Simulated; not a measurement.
# CaZn2Sb2: relaxing cell and atoms, phonons and elastic constants

The task, for CaZn2Sb2: 4 runs in a chain (relaxing cell and atoms, phonons and elastic constants).

Program: an electronic-structure code. Level of theory: DFT PBEsol, scalar-relativistic, plane waves, PAW. These are calculated values, not measurements.

**What was measured.**

From “Properties of single crystalline AZn2Sb2 (A=Ca,Eu,Yb)”, 2012, arxiv:1202.4004, for a bulk crystal of CaZn2Sb2: debye temperature 234 K; lattice constant a 4.4344 ± 0.0004 Å at 173 K; lattice constant c 7.449 ± 0.001 Å at 173 K.

The results are compared with them further down.

**1. The starting structure**

The structure is trigonal, space group P-3m1 (No. 164). Conventional cell: a = 4.411 Å, b = 4.411 Å, c = 7.343 Å, α = 90.00°, β = 90.00°, γ = 120.00°. Ca (site symmetry -3m) is surrounded by 6 Sb at 3.17 Å. Zn (site symmetry 3m) is surrounded by 4 Sb at 2.67 to 2.76 Å. Around Sb (site symmetry 3m) lie 4 Zn at 2.67 to 2.76 Å.

Coordinates:

```cif
data_structure
_symmetry_space_group_name_H-M 'P 1'
_symmetry_Int_Tables_number 1
_cell_length_a 4.4108
_cell_length_b 4.4108
_cell_length_c 7.3435
_cell_angle_alpha 90.000
_cell_angle_beta 90.000
_cell_angle_gamma 120.000
_cell_volume 123.73
loop_
_atom_site_label
_atom_site_type_symbol
_atom_site_fract_x
_atom_site_fract_y
_atom_site_fract_z
_atom_site_occupancy
Ca1 Ca 0.00000 0.00000 0.00000 1
Zn1 Zn 0.33333 0.66667 0.63240 1
Zn2 Zn 0.66667 0.33333 0.36761 1
Sb1 Sb 0.33333 0.66667 0.25655 1
Sb2 Sb 0.66667 0.33333 0.74345 1
```

**2. Relaxing cell and atoms: CaZn2Sb2, no spin**

File input.yaml:

```yaml
crystal:
  lattice:
    - [4.410811, 0.0, 0.0]
    - [-2.205406, 3.819875, 0.0]
    - [0.0, 0.0, 7.343465]
  atoms:
    - { symbol: Ca, position: [0.0, 0.0, 0.0] }
    - { symbol: Zn, position: [0.333333, 0.666667, 0.632395] }
    - { symbol: Zn, position: [0.666667, 0.333333, 0.367605] }
    - { symbol: Sb, position: [0.333333, 0.666667, 0.256552] }
    - { symbol: Sb, position: [0.666667, 0.333333, 0.743448] }
scf:
  occupations: { method: fermi_dirac, width: 0.05 }
output:
  forces: true
  stress: true
  eigenvalues: true
  write_density: true
  write_potential: true
  elf: true
  volumetric_format: npy
hamiltonian:
  xc: pbesol
relax:
  f_tol: 0.0005
  max_steps: 60
  cell: { stress_tol: 0.01 }
kpoints:
  mp_grid: { grid: [12, 12, 6] }
```

Launch:

```sh
$ dft run input.yaml --threads 8 --pin off --max-ram 16384MiB --backend cpu --events-out ev --progress --plain --runs-dir out
```

The log of the run (excerpt; [...] marks lines left out):

```text
Warning: the atoms were moved onto the symmetric positions of the space group found under crystal.symmetry.tolerance 1.0e-5 (fractional; no operation is sought that the atoms, as they stand in a round, miss by more than twice it, and no atom is moved by as much as it), and the run uses [...]
Warning: RAYON_NUM_THREADS=8 ignored (pool sized by the plan → 8); use --threads N
[...]
Pseudopotentials: kind: paw
Pseudopotential: Ca, paw, valence charge 10, recommended cutoff 420 eV (normal), Ca.paw
Pseudopotential: Zn, paw, valence charge 12, recommended cutoff 420 eV (normal), Zn.paw
Pseudopotential: Sb, paw, valence charge 15, recommended cutoff 420 eV (normal), Sb.paw
Functional definition: PBEsol
[...]
Crystal: 5 atoms, lattice volume = 123.728 Å³
[...]
--- Band table (eV; the first three rows and the last of 100) ---
[...]
--- Relaxed structure (4 steps of the walk, 4 accepted, 1 SCFs on fresh bases) ---
  F+E_penalty+E_count = -21173.91137892 eV   max|allowed force component| = 2.288e-5 eV/Å   (the final SCF, on the basis selected at the relaxed cell)
  cell:  # Å, volume = 123.7090 Å³
    - [4.411302035810509, 2.887072478546545e-7, -7.522681796845443e-20]
    - [-2.205651267933066, 3.8202994824242893, -1.4263918650617966e-33]
    - [-1.2524350712627931e-19, -7.230938348272042e-20, 7.340694168741158]
  atoms:
    - { symbol: Ca, position: [-3.1192422644584795e-35, 1.3481088168727646e-35, -1.4764177026587644e-21] }
    - { symbol: Zn, position: [0.33333333333333326, 0.6666666666666666, 0.6324046459304715] }
    - { symbol: Zn, position: [0.6666666666666665, 0.3333333333333333, 0.3675953540695283] }
    - { symbol: Sb, position: [0.33333333333333326, 0.6666666666666666, 0.2565270640764024] }
    - { symbol: Sb, position: [0.6666666666666665, 0.3333333333333333, 0.7434729359235974] }
```

Run time: 31 s. Hardware: 8 threads of Intel Xeon Platinum 8259CL at 2.50GHz (Skylake/Cascade Lake), shared host; peak memory 0.89 GiB.

The steps of the relaxation:

| step | E - E(step 1) (eV/cell) | largest force component (eV/Å) | pressure (GPa) | volume (Å³) |
| --- | --- | --- | --- | --- |
| 1 | 0.0000 | 0.0012 | -0.01 | 123.73 |
| 2 | 0.0000 | 0.0010 | 0.00 | 123.71 |
| 3 | 0.0000 | 0.0008 | 0.00 | 123.71 |
| 4 | 0.0000 | 0.0000 | 0.00 | 123.71 |
| 5 | 0.0000 | 0.0000 | 0.00 | 123.71 |

Step 1 is the start. Step 5 repeats the geometry before it on a plane-wave basis chosen anew for that cell, so its energy need not be comparable with the rows above.

|  | before | after | change |
| --- | --- | --- | --- |
| a (Å) | 4.411 | 4.411 | 0.0 % |
| b (Å) | 4.411 | 4.411 | 0.0 % |
| c (Å) | 7.343 | 7.341 | 0.0 % |
| volume (Å³/atom) | 24.75 | 24.74 | 0.0 % |
| shortest distance (Å) | 2.674 | 2.674 | 0.0 % |
| space group (0.01 Å) | P-3m1 | P-3m1 | same |

The run keeps the 12 symmetry operations of the start, so it could not have lowered the symmetry.

[end of part 1 of 3]
